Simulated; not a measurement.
# Li2ThN2 (P-3m1): the equilibrium volume

At what volume is Li2ThN2 (P-3m1) free of pressure?

Method: DFT PBEsol, scalar-relativistic, plane waves, PAW.

## Step 1: The structure to begin with

Symmetry: P-3m1, No. 164, trigonal system. The conventional cell has a = 3.804 Å, b = 3.804 Å, c = 5.679 Å, α = 90.00°, β = 90.00°, γ = 120.00°. N (site symmetry 3m) has 4 Li at 2.08 to 2.41 Å and 3 Th at 2.55 Å as nearest neighbours. Th (site symmetry -3m) is surrounded by 6 N at 2.55 Å.

Coordinates:

```
CELL_PARAMETERS angstrom
3.80374 0.00000 0.00000
-1.90187 3.29414 0.00000
0.00000 0.00000 5.67924
ATOMIC_POSITIONS crystal
Li 0.33333 0.66667 0.40511
Li 0.66667 0.33333 0.59489
N 0.33333 0.66667 0.77065
N 0.66667 0.33333 0.22935
Th 0.00000 0.00000 0.00000
```

## Step 2: The first run (PBEsol, 6×6×4 mesh)

input.yaml reads:

```yaml
crystal:
  lattice:
    - [3.8037441789, 0.0, 0.0]
    - [-1.9018720894, 3.2941390884, 0.0]
    - [0.0, 0.0, 5.6792405346]
  atoms:
    - { symbol: Li, position: [0.3333333333, 0.6666666667, 0.40510625] }
    - { symbol: Li, position: [0.6666666667, 0.3333333333, 0.59489375] }
    - { symbol: "N", position: [0.3333333333, 0.6666666667, 0.77065055] }
    - { symbol: "N", position: [0.6666666667, 0.3333333333, 0.22934945] }
    - { symbol: Th, position: [0.0, 0.0, 0.0] }
basis:
  ecutwfc: 420
  ecutrho_ratio: 4
kpoints:
  mp_grid: { grid: [6, 6, 4] }
hamiltonian:
  xc: pbesol
scf:
  occupations: { method: gaussian, width: 0.05 }
output:
  forces: true
  stress: true
  eigenvalues: true
```

Run with:

```sh
> dft run input.yaml --threads 8 --pin off --max-ram 12288MiB --backend cpu --events-out ev --progress --plain --runs-dir out
```

Standard output, shortened:

```text
Warning: RAYON_NUM_THREADS=8 ignored (pool sized by the plan → 8); use --threads N
[...]
Pseudopotentials: kind: paw
Pseudopotential: Li, paw, valence charge 3, recommended cutoff 420 eV (normal), Li.paw
Pseudopotential: N, paw, valence charge 5, recommended cutoff 420 eV (normal), N.paw
Pseudopotential: Th, paw, valence charge 12, recommended cutoff 420 eV (normal), Th.paw
Functional definition: PBEsol
[...]
Crystal: 5 atoms, lattice volume = 71.161 Å³
Basis set: ecut = 420 eV, 1399 PW (Γ), exchange–correlation on 54×54×80 points (8 copies of the dense FFT grid, shifted against one another)
Bands: 19, of which v1, the nominal top of the filled ones, is band 14 counted from 1 (13 counted from 0)
Symmetry: 12 space group operations
[...]
Fermi energy:    9.391743 eV
[...]
--- Forces (eV/Å), atoms counted from 1 ---
  atom   1  Li    -0.00000000    -0.00000000     0.01266456
  atom   2  Li     0.00000000     0.00000000    -0.01266456
  atom   3  N      0.00000000     0.00000000     0.77534912
  atom   4  N     -0.00000000    -0.00000000    -0.77534912
  atom   5  Th    -0.00000000    -0.00000000    -0.00000000
[...]
--- Stress (GPa, compression-positive) ---
      -13.451515      -0.000000       0.000000
       -0.000000     -13.451515       0.000000
        0.000000       0.000000     -10.187764
  P = ⅓ Tr σ = -12.3636 GPa (-123.636 kbar)
--- Band table (eV; the first three rows and the last of 24) ---
  k-point 0: bands = ["-35.7943", "-35.6983", "-29.4650", "-8.2290", "-6.9274", "-6.9274", "-3.8377", "-2.1157", "4.9817", "6.2236", "6.2236", "7.3992", "7.7888", "7.7888", "10.8982", "11.4580", "12.4027", "12.4027"]
[...]
```

It took 0.58 s on 8 threads of Arm Neoverse V1, shared host; peak memory 0.43 GiB.

In short: volume 14.232 Å³/atom, pressure -12.36 GPa, mesh gap 2.20 eV.

## Step 3: Shape and atoms relaxed at this volume (PBEsol, 6×6×4 mesh)

Edit input.yaml of step 2 so:

```diff
@@ -24 +24,5 @@
   eigenvalues: true
+relax:
+  f_tol: 0.04
+  max_steps: 40
+  cell: { stress_tol: 0.4, fix: [volume] }
```

Run with:

```sh
> dft run input.yaml --threads 8 --pin off --max-ram 12288MiB --backend cpu --events-out ev --progress --plain --runs-dir out
```

Standard output:

```text
Warning: RAYON_NUM_THREADS=8 ignored (pool sized by the plan → 8); use --threads N
Engine: dft, aarch64-unknown-linux-gnu
[... 5 set-up lines as earlier in the session ...]
  exchange = pbesol_x
  correlation = pbesol_c
Crystal: 5 atoms, lattice volume = 71.161 Å³
Basis set: ecut = 420 eV, 1399 PW (Γ), exchange–correlation on 54×54×80 points (8 copies of the dense FFT grid, shifted against one another)
Bands: 19, of which v1, the nominal top of the filled ones, is band 14 counted from 1 (13 counted from 0)
[... 1 set-up line as earlier in the session ...]
Space group: P-3m1 (ITA 164), of the structure as read, at distance tolerance 4.1e-5 Å
k-points: 24 of 144
Non-local potential: Li, projectors of the file, l = 0: 3, l = 1: 2, l = 2: 1
Non-local potential: N, projectors of the file, l = 0: 2, l = 1: 2, l = 2: 1
Non-local potential: Th, projectors of the file, l = 0: 3, l = 1: 2, l = 2: 2, l = 3: 3
PAW form: soft (Blöchl's): semilocal exchange-correlation on the pseudo side does not see the compensation charge
PAW frozen core: N, regenerated for the run's functional, and the local potential with it (the file was generated under x = pbe(κ = 0.804, μ = 0.2195149727645171), c = pbe(β = 0.06672455060314922))
PAW frozen core: Th, regenerated for the run's functional, and the local potential with it (the file was generated under x = pbe(κ = 0.804, μ = 0.2195149727645171), c = pbe(β = 0.06672455060314922))
PAW one-centre angular grid: Li, 110 points (default); XC on 64 Gauss nodes
PAW one-centre angular grid: N, 110 points (default); XC on 64 Gauss nodes
PAW one-centre angular grid: Th, 590 points (default); XC on 64 Gauss nodes
Initial density: superposition of atomic densities (neutral atoms: chi_scale 0, normalization atom), corrected by the library's trained network
Initial wavefunctions: pseudopotential atomic-orbital guess
Functional: x = pbesol(κ = 0.804, μ = 0.12345679012345678), c = pbesol(β = 0.046)
SCF iter   1: F=—  HF=-14224.380456 eV  |F-HF|=—  |Δ(HF+E_count)|=         —  Δρ=1.33e-2  dr2=1.57e-1  ethr=1.77e-3  ⟨swp⟩=5.5  Hψ=2191  notcnv=0
preconditioner: auto → Resta (q_TF=auto, 2.335 Å⁻¹)  ε∞=4.7  [insulator: Δε(μ)=2.047 eV  Ē_g=10.703 eV  σ=0.050 eV  W_gap=1.00  n_scr=22 (ndim 8)  ℏωp=20.6 eV  f_vac=0.000  D(μ)=0.00/eV (n_scr^D=0)  ε∞_Penn≈4.7]
SCF iter   2: F=—  HF=-14224.352912 eV  |F-HF|=—  |Δ(HF+E_count)|=   2.75e-2  Δρ=5.49e-3  dr2=2.37e-2  ethr=5.59e-4  ⟨swp⟩=2.0  Hψ=892  notcnv=0  defer=24
SCF iter   3: F=—  HF=-14224.348263 eV  |F-HF|=—  |Δ(HF+E_count)|=   4.65e-3  Δρ=1.17e-3  dr2=9.31e-4  ethr=8.47e-5  ⟨swp⟩=2.0  Hψ=687  notcnv=0  defer=24
SCF iter   4: F=—  HF=-14224.348085 eV  |F-HF|=—  |Δ(HF+E_count)|=   1.77e-4  Δρ=2.02e-4  dr2=4.04e-5  ethr=3.32e-6  ⟨swp⟩=2.0  Hψ=770  notcnv=0  defer=24
SCF iter   5: F=—  HF=-14224.348058 eV  |F-HF|=—  |Δ(HF+E_count)|=   2.75e-5  Δρ=4.56e-5  dr2=2.72e-6  ethr=1.44e-7  ⟨swp⟩=2.0  Hψ=590  notcnv=0  defer=21
SCF iter   6: F=—  HF=-14224.348058 eV  |F-HF|=—  |Δ(HF+E_count)|=   1.93e-7  Δρ=1.36e-5  dr2=1.77e-7  ethr=9.71e-9  ⟨swp⟩=2.0  Hψ=643  notcnv=0  defer=20
SCF iter   7: F=-14224.348058 eV  HF=-14224.348058 eV  |F-HF|=3.91e-9  |Δ(HF+E_count)|=   7.79e-8  Δρ=3.09e-6  dr2=9.65e-9  ethr=3.57e-10  ⟨swp⟩=8.6  Hψ=2075  notcnv=0
SCF 1 converged in 7 iterations: F = -14224.348058 eV  dr2 = 9.65e-9
relax step   1: F+E_penalty+E_count = -14224.34805771 eV  Δ(F+E_penalty+E_count) = +0.000e0 eV  max|allowed force component| = 7.753e-1 eV/Å  Δτ_max = 0.0000 Å  P = -12.364 GPa  Ω = 71.161 Å³  fix = [volume]  reactions: volume -12.364 GPa  (7 SCF iters, dr2 threshold 1.00e-7 eV, accepted)
[... 11 lines left out ...]
relax step   2: F+E_penalty+E_count = -14224.32838922 eV  Δ(F+E_penalty+E_count) = +1.967e-2 eV  max|allowed force component| = 7.563e-1 eV/Å  Δτ_max = 0.1289 Å  P = -8.681 GPa  Ω = 71.161 Å³  energy of the carried Pulay correction = +3.931e-17 eV  fix = [volume]  (6 SCF iters, dr2 threshold 5.00e-7 eV, rejected (line search))
[... 11 lines left out ...]
relax step   3: F+E_penalty+E_count = -14224.39840929 eV  Δ(F+E_penalty+E_count) = -5.035e-2 eV  max|allowed force component| = 1.575e-1 eV/Å  Δτ_max = 0.0570 Å  P = -10.763 GPa  Ω = 71.161 Å³  fix = [volume]  reactions: volume -10.763 GPa  (7 SCF iters, accepted)
[... 9 lines left out ...]
relax step   4: F+E_penalty+E_count = -14224.40233862 eV  Δ(F+E_penalty+E_count) = -3.929e-3 eV  max|allowed force component| = 1.156e-1 eV/Å  Δτ_max = 0.0117 Å  P = -10.696 GPa  Ω = 71.161 Å³  energy of the carried Pulay correction = +7.862e-17 eV  fix = [volume]  reactions: volume -10.696 GPa  (5 SCF iters, dr2 threshold 5.00e-7 eV, accepted)
[... 9 lines left out ...]
relax step   5: F+E_penalty+E_count = -14224.40832663 eV  Δ(F+E_penalty+E_count) = -5.988e-3 eV  max|allowed force component| = 4.697e-2 eV/Å  Δτ_max = 0.0384 Å  P = -10.249 GPa  Ω = 71.161 Å³  energy of the carried Pulay correction = +3.931e-17 eV  fix = [volume]  reactions: volume -10.249 GPa  (6 SCF iters, dr2 threshold 5.00e-7 eV, accepted)
[... 7 lines left out ...]
relax step   6: F+E_penalty+E_count = -14224.40913327 eV  Δ(F+E_penalty+E_count) = -8.066e-4 eV  max|allowed force component| = 2.869e-3 eV/Å  Δτ_max = 0.0045 Å  P = -10.227 GPa  Ω = 71.161 Å³  energy of the carried Pulay correction = +1.179e-16 eV  fix = [volume]  reactions: volume -10.227 GPa  (4 SCF iters, dr2 threshold 5.00e-7 eV, accepted)
[... 8 lines left out ...]
relax step   7: F+E_penalty+E_count = -14224.40929908 eV  Δ(F+E_penalty+E_count) = -1.658e-4 eV  max|allowed force component| = 2.880e-3 eV/Å  Δτ_max = 0.0000 Å  P = -10.225 GPa  Ω = 71.161 Å³  fix = [volume]  reactions: volume -10.225 GPa  stress off target by 4.26e-2 GPa on what of the cell is left free  SCF on the basis re-selected at this cell (its energy is not comparable with the rows above)  (4 SCF iters)
basis re-selected at this cell: Δ(F+E_penalty+E_count) = -1.658e-4 eV, ΔP = +0.002 GPa vs the last step (what re-selecting the basis moved, of the pressure what is left beyond the Pulay correction that the steps carried, after the strain that the cell walked since its last selection, with what the two solves' SCF thresholds leave and, on support functions, any second-order correction that the steps lacked; it is no measure of the basis error at this ecutwfc). This SCF's stress stands 4.26e-2 GPa from its target on what of the cell is left free (relax.cell.stress_tol is 4.00e-1 GPa) and its largest allowed force component is 2.88e-3 eV/Å (relax.f_tol is 4.00e-2 eV/Å): within both
SCF converged after 4 iterations
Free energy (F): -14224.409299 eV
Harris-Foulkes:  -14224.409299 eV  (|F-HF|=2.62e-9)
Internal energy: -14224.409299 eV  (E = F + TS)
E sigma→0 (E₀):  -14224.409299 eV
Fermi energy:    9.445990 eV
--- Per-component energies (eV) ---
  E_band       = -177.498384
  E_kinetic    = 524.082311
  E_local      = -1079.013946  (includes V_loc(G=0)·N_el)
  E_nonlocal   = 184.572752
  E_hartree    = 328.807884
  E_xc         = -526.332283
  E_vxc        = -357.289798  (∫ρ·V_xc dr)
  E_paw        = -12156.427941  (= ΣΔE_a)
  E_vpaw       = -107.465577  (= ΣTr[D̂ρ^β])
  E_aug_tail   = 0.000183  (compensation charges beyond the density's cutoff)
  E_ewald      = -1500.291784
  E_core_change = 0.193526  (= ΣΔE_core)
  E_smearing   = -0.000000  (= −TS)
  E_closure    = -0.000000  (closes the sum)
  Σ components = -14224.409299   (vs F -14224.409299, Δ=0.00e0)
--- Forces (eV/Å), atoms counted from 1 ---
  atom   1  Li     0.00000000     0.00000000    -0.00032294
  atom   2  Li    -0.00000000    -0.00000000     0.00032294
  atom   3  N     -0.00000000    -0.00000000     0.00288031
  atom   4  N      0.00000000     0.00000000    -0.00288031
  atom   5  Th     0.00000000    -0.00000000     0.00000000
  max |Σ_I F_I| component: 1.85e-17 eV/Å
--- Stress (GPa, compression-positive) ---
      -10.246071      -0.000000       0.000000
       -0.000000     -10.246071       0.000000
        0.000000       0.000000     -10.182149
  P = ⅓ Tr σ = -10.2248 GPa (-102.248 kbar)
--- Band table (eV; the first three rows and the last of 24) ---
  k-point 0: bands = ["-36.0431", "-35.9520", "-29.2207", "-8.1418", "-6.6987", "-6.6987", "-3.8748", "-1.9794", "4.9192", "6.1269", "6.1269", "7.2830", "7.7907", "7.7907", "10.9538", "11.6674", "12.6568", "12.6568", "12.7052"]
  k-point 1: bands = ["-36.0431", "-35.9521", "-29.2207", "-8.1504", "-6.6984", "-6.6984", "-3.8370", "-2.0229", "5.2156", "6.1699", "6.1699", "6.8877", "7.7044", "7.7044", "11.1859", "11.7673", "12.5448", "12.5448", "12.7411"]
  k-point 2: bands = ["-36.0430", "-35.9521", "-29.2207", "-8.1589", "-6.6980", "-6.6980", "-3.7979", "-2.0675", "5.8381", "6.1730", "6.2175", "6.2175", "7.6151", "7.6151", "11.2538", "12.3865", "12.4630", "12.4630", "12.7512"]
  k-point 23: bands = ["-35.9962", "-35.9962", "-29.1134", "-8.1809", "-8.1809", "-7.3182", "-2.6050", "-2.6050", "6.4847", "6.6002", "6.6002", "7.0976", "7.0976", "7.5221", "11.3842", "11.7524", "11.7524", "11.7691", "12.7846"]
--- Relaxed structure (6 steps of the walk, 5 accepted, 1 SCFs on fresh bases) ---
  F+E_penalty+E_count = -14224.40929908 eV   max|allowed force component| = 2.880e-3 eV/Å   (the final SCF, on the basis selected at the relaxed cell)
  cell:  # Å, volume = 71.1612 Å³
    - [3.7740899806799018, -2.864249296483003e-11, -6.358413104384138e-32]
    - [-1.8870449903151458, 3.268457799451437, -9.578857464434352e-19]
    - [-1.2628095834087987e-29, -1.6514371168642178e-18, 5.768838272470343]
  atoms:
    - { symbol: Li, position: [0.3333333333333334, 0.6666666666666667, 0.4016934094411244] }
    - { symbol: Li, position: [0.6666666666666666, 0.33333333333333337, 0.5983065905588758] }
    - { symbol: N, position: [0.3333333333333334, 0.6666666666666667, 0.7821955004367044] }
    - { symbol: N, position: [0.6666666666666666, 0.33333333333333337, 0.21780449956329584] }
    - { symbol: Th, position: [5.5907929145028245e-34, 5.529847678950469e-35, -7.63624759951719e-21] }
```

Wall time 3.4 s (8 threads of Arm Neoverse V1, shared host); peak memory 0.46 GiB.

Step by step:

```
step  energy from step 1 (meV/atom)  largest force component (eV/Å)  pressure (GPa)  volume (Å³/atom)
   1                            0.0                           0.775          -12.36            14.232
   2                            3.9                           0.756           -8.68            14.232
   3                          -10.1                           0.157          -10.76            14.232
   4                          -10.9                           0.116          -10.70            14.232
   5                          -12.1                           0.047          -10.25            14.232
   6                          -12.2                           0.003          -10.23            14.232
   7                          -12.2                           0.003          -10.22            14.232
```

Step 1 is the start. Step 2 was tried and not accepted. Step 7 repeats the geometry before it on a plane-wave basis chosen anew for the final cell, which leaves the energy as it was. The run keeps the 12 symmetry operations that it found, so it can't reach a distortion that breaks them.

Read off: volume 14.232 Å³/atom, pressure -10.22 GPa, mesh gap 2.25 eV.

(Part 1 of 3 ends here.)
